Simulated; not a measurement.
**Tl²⁺ in [Xe] 4f14 5d10 6s1: an all-electron calculation**

Aim: the levels, the sizes of the orbitals and the parts of the energy of the thallium ion Tl2+.

Method: scalar-relativistic Kohn-Sham, PBEsol, spin-unpolarised, spherical densities, point nucleus. Code: a radial shooting solver on a logarithmic mesh, Libxc functionals.

## Step 1: The atom as given

```
element       : thallium (Z = 81)
charge        : +2
electrons     : 79
configuration : [Xe] 4f14 5d10 6s1
```

The outer shells:

Tl²⁺
```
[Xe] core
4f [↑↓][↑↓][↑↓][↑↓][↑↓][↑↓][↑↓]
5d [↑↓][↑↓][↑↓][↑↓][↑↓]
6s [↑ ]
```

## Step 2: The calculation

Input:

```text
Z 81
configuration [Xe] 4f14 5d10 6s1
relativity scalar-relativistic
functional pbe_sol,pbe_sol
spin unpolarised
nucleus point
c 137.035999084
```

Launch:

```sh
> python run_ks.py task.json out
```

This one command runs every case of the session in turn.

**Question.** What will this run give?

The runs gave:

| quantity | value |
| --- | --- |
| total energy | -20239.5143 hartree |
| exchange-correlation share of it | 1.84 % |
| −T/E | 1.1266 |
| highest occupied level | 6s, -25.425 eV |
| most extended occupied level | 6s, <r> = 2.26 bohr |
| radius at density 0.001 e/bohr³ | 3.60 bohr |
| maxima of the radial density | 4 |
| ionisation energy, NIST | 29.852 (exp.) eV |

What this shows: The radial density shows 4 maxima for 6 occupied principal shells; where shells overlap, one shows as a shoulder or not at all. −T/E is 1.127: with relativity the kinetic term as defined here no longer equals −E. Minus the highest eigenvalue, 25.425 eV, is 85 % of the tabulated ionisation energy (29.852 eV); the potential of a semilocal functional falls off too fast, so its top eigenvalue is too shallow. Spin polarisation and multiplet splitting are left out.

**Sources of the measured values.**

NIST reports: ionisation energy of Tl²⁺ 29.852 eV.

The run behind this took 0.18 s on one thread (processor not recorded).
